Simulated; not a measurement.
**Ionising uranium step by step, U⁴⁶⁺ to U⁶⁸⁺**

Wanted: the ionisation ladder of uranium and its errors against NIST. Each value is a difference of total energies (Δ-SCF).

Program: a radial shooting solver on a logarithmic mesh, Libxc functionals. Level of theory: non-relativistic Kohn-Sham, PBE, spin-polarised, spherical densities, point nucleus; open shells are filled with parallel spins first. These are calculated values, not measurements, unless marked.

### 1 Starting point

```
element             : uranium (Z = 92)
charges             : 46 to 68
first configuration : [Kr] 4d10
last configuration  : [Ar] 3d6
```

Outer shells as boxes (Hund's rule):

U⁴⁶⁺
```
[Kr] core
4d [↑↓][↑↓][↑↓][↑↓][↑↓]
```

U⁶⁸⁺
```
[Ar] core
3d [↑↓][↑ ][↑ ][↑ ][↑ ]
```

### 2 U⁴⁶⁺, [Kr] 4d10

The run's settings:

```text
Z 92
configuration [Kr] 4d10
relativity non-relativistic
functional pbe,pbe
spin polarised
nucleus point
```

### 3 U⁴⁷⁺, [Kr] 4d9

The run's settings:

```text
Z 92
configuration [Kr] 4d9 5s0 5p0
relativity non-relativistic
functional pbe,pbe
spin polarised
nucleus point
```

### 4 U⁴⁸⁺, [Kr] 4d8

The run's settings:

```text
Z 92
configuration [Kr] 4d8
relativity non-relativistic
functional pbe,pbe
spin polarised
nucleus point
```

### 5 U⁴⁹⁺, [Kr] 4d7

The run's settings:

```text
Z 92
configuration [Kr] 4d7
relativity non-relativistic
functional pbe,pbe
spin polarised
nucleus point
```

### 6 U⁵⁰⁺, [Kr] 4d6

The run's settings:

```text
Z 92
configuration [Kr] 4d6
relativity non-relativistic
functional pbe,pbe
spin polarised
nucleus point
```

### 7 U⁵¹⁺, [Kr] 4d5

The run's settings:

```text
Z 92
configuration [Kr] 4d5
relativity non-relativistic
functional pbe,pbe
spin polarised
nucleus point
```

### 8 U⁵²⁺, [Kr] 4d4

The run's settings:

```text
Z 92
configuration [Kr] 4d4
relativity non-relativistic
functional pbe,pbe
spin polarised
nucleus point
```

### 9 U⁵³⁺, [Kr] 4d3

The run's settings:

```text
Z 92
configuration [Kr] 4d3
relativity non-relativistic
functional pbe,pbe
spin polarised
nucleus point
```

### 10 U⁵⁴⁺, [Kr] 4d2

The run's settings:

```text
Z 92
configuration [Kr] 4d2
relativity non-relativistic
functional pbe,pbe
spin polarised
nucleus point
```

### 11 U⁵⁵⁺, [Kr] 4d1

The run's settings:

```text
Z 92
configuration [Kr] 4d1
relativity non-relativistic
functional pbe,pbe
spin polarised
nucleus point
```

### 12 U⁵⁶⁺, [Kr]

The run's settings:

```text
Z 92
configuration [Kr]
relativity non-relativistic
functional pbe,pbe
spin polarised
nucleus point
```

### 13 U⁵⁷⁺, [Ar] 3d10 4s2 4p5

The run's settings:

```text
Z 92
configuration [Ar] 3d10 4s2 4p5 5s0 4d0
relativity non-relativistic
functional pbe,pbe
spin polarised
nucleus point
```

### 14 U⁵⁸⁺, [Ar] 3d10 4s2 4p4

The run's settings:

```text
Z 92
configuration [Ar] 3d10 4s2 4p4 5s0 4d0
relativity non-relativistic
functional pbe,pbe
spin polarised
nucleus point
```

### 15 U⁵⁹⁺, [Ar] 3d10 4s2 4p3

The run's settings:

```text
Z 92
configuration [Ar] 3d10 4s2 4p3
relativity non-relativistic
functional pbe,pbe
spin polarised
nucleus point
```

### 16 U⁶⁰⁺, [Ar] 3d10 4s2 4p2

The run's settings:

```text
Z 92
configuration [Ar] 3d10 4s2 4p2
relativity non-relativistic
functional pbe,pbe
spin polarised
nucleus point
```

### 17 U⁶¹⁺, [Ar] 3d10 4s2 4p1

The run's settings:

```text
Z 92
configuration [Ar] 3d10 4s2 4p1
relativity non-relativistic
functional pbe,pbe
spin polarised
nucleus point
```

### 18 U⁶²⁺, [Ar] 3d10 4s2

The run's settings:

```text
Z 92
configuration [Ar] 3d10 4s2 4p0 5s0
relativity non-relativistic
functional pbe,pbe
spin polarised
nucleus point
```

### 19 U⁶³⁺, [Ar] 3d10 4s1

The run's settings:

```text
Z 92
configuration [Ar] 3d10 4s1 4p0 5s0
relativity non-relativistic
functional pbe,pbe
spin polarised
nucleus point
```

### 20 U⁶⁴⁺, [Ar] 3d10

The run's settings:

```text
Z 92
configuration [Ar] 3d10
relativity non-relativistic
functional pbe,pbe
spin polarised
nucleus point
```

### 21 U⁶⁵⁺, [Ar] 3d9

The run's settings:

```text
Z 92
configuration [Ar] 3d9
relativity non-relativistic
functional pbe,pbe
spin polarised
nucleus point
```

### 22 U⁶⁶⁺, [Ar] 3d8

The run's settings:

```text
Z 92
configuration [Ar] 3d8
relativity non-relativistic
functional pbe,pbe
spin polarised
nucleus point
```

### 23 U⁶⁷⁺, [Ar] 3d7

The run's settings:

```text
Z 92
configuration [Ar] 3d7
relativity non-relativistic
functional pbe,pbe
spin polarised
nucleus point
```

### 24 U⁶⁸⁺, [Ar] 3d6

The run's settings:

```text
Z 92
configuration [Ar] 3d6
relativity non-relativistic
functional pbe,pbe
spin polarised
nucleus point
```

Before running it: what results should come out? Wanted: for each run, species; configuration; Δ-SCF; −ε(HOMO); NIST; error.

As calculated:

```
species      configuration  Δ-SCF (eV)  −ε(HOMO) (eV)         NIST (eV)  error (%)
   U⁴⁶⁺          [Kr] 4d10      2591.3         2556.7     2578 (theory)       +0.5
   U⁴⁷⁺           [Kr] 4d9      2660.7         2625.9     2646 (theory)       +0.6
   U⁴⁸⁺           [Kr] 4d8      2730.6         2695.6     2718 (theory)       +0.5
   U⁴⁹⁺           [Kr] 4d7      2800.7         2765.6     2794 (theory)       +0.2
   U⁵⁰⁺           [Kr] 4d6      2871.0         2835.8     2867 (theory)       +0.1
   U⁵¹⁺           [Kr] 4d5      2960.0         2923.8     2938 (theory)       +0.7
   U⁵²⁺           [Kr] 4d4      3032.5         2996.2     3073 (theory)       -1.3
   U⁵³⁺           [Kr] 4d3      3105.4         3068.9     3147 (theory)       -1.3
   U⁵⁴⁺           [Kr] 4d2      3178.5         3141.9     3228 (theory)       -1.5
   U⁵⁵⁺           [Kr] 4d1      3251.8         3215.1     3301 (theory)       -1.5
   U⁵⁶⁺               [Kr]      3533.2         3498.4     3602 (theory)       -1.9
   U⁵⁷⁺  [Ar] 3d10 4s2 4p5      3602.4         3567.9     3675 (theory)       -2.0
   U⁵⁸⁺  [Ar] 3d10 4s2 4p4      3670.8         3636.8     3753 (theory)       -2.2
   U⁵⁹⁺  [Ar] 3d10 4s2 4p3      3759.4         3724.0     3827 (theory)       -1.8
   U⁶⁰⁺  [Ar] 3d10 4s2 4p2      3829.9         3794.8     4214 (theory)       -9.1
   U⁶¹⁺  [Ar] 3d10 4s2 4p1      3899.5         3864.9     4299 (theory)       -9.3
   U⁶²⁺      [Ar] 3d10 4s2      4082.9         4049.1     4513 (theory)       -9.5
   U⁶³⁺      [Ar] 3d10 4s1      4158.8         4124.8  4598 (semi-emp.)       -9.6
   U⁶⁴⁺          [Ar] 3d10      7419.1         7336.6     7393 (theory)       +0.4
   U⁶⁵⁺           [Ar] 3d9      7584.7         7501.7     7550 (theory)       +0.5
   U⁶⁶⁺           [Ar] 3d8      7751.0         7667.7     7730 (theory)       +0.3
   U⁶⁷⁺           [Ar] 3d7      7917.9         7834.4     7910 (theory)       +0.1
```

In words: Reference values: NIST Atomic Spectra Database (exp. measured, semi-emp. semi-empirical, theory a theoretical value adopted there). The steepest step, after dividing by the final charge, comes at U⁶⁴⁺ in [Ar] 3d10, where the value goes from 4158.8 to 7419.1 eV. There the highest level belongs to another shell. Minus the highest eigenvalue gives 99 to 99 % of the Δ-SCF value along the ladder. Relativity is left out here, which matters for elements this heavy. Open shells are spherical and high-spin; term and fine-structure splittings are not resolved.

Timing: 23 timed runs behind this took 0.1 to 0.15 s of wall time each (median 0.14 s), on one thread (processor not recorded).
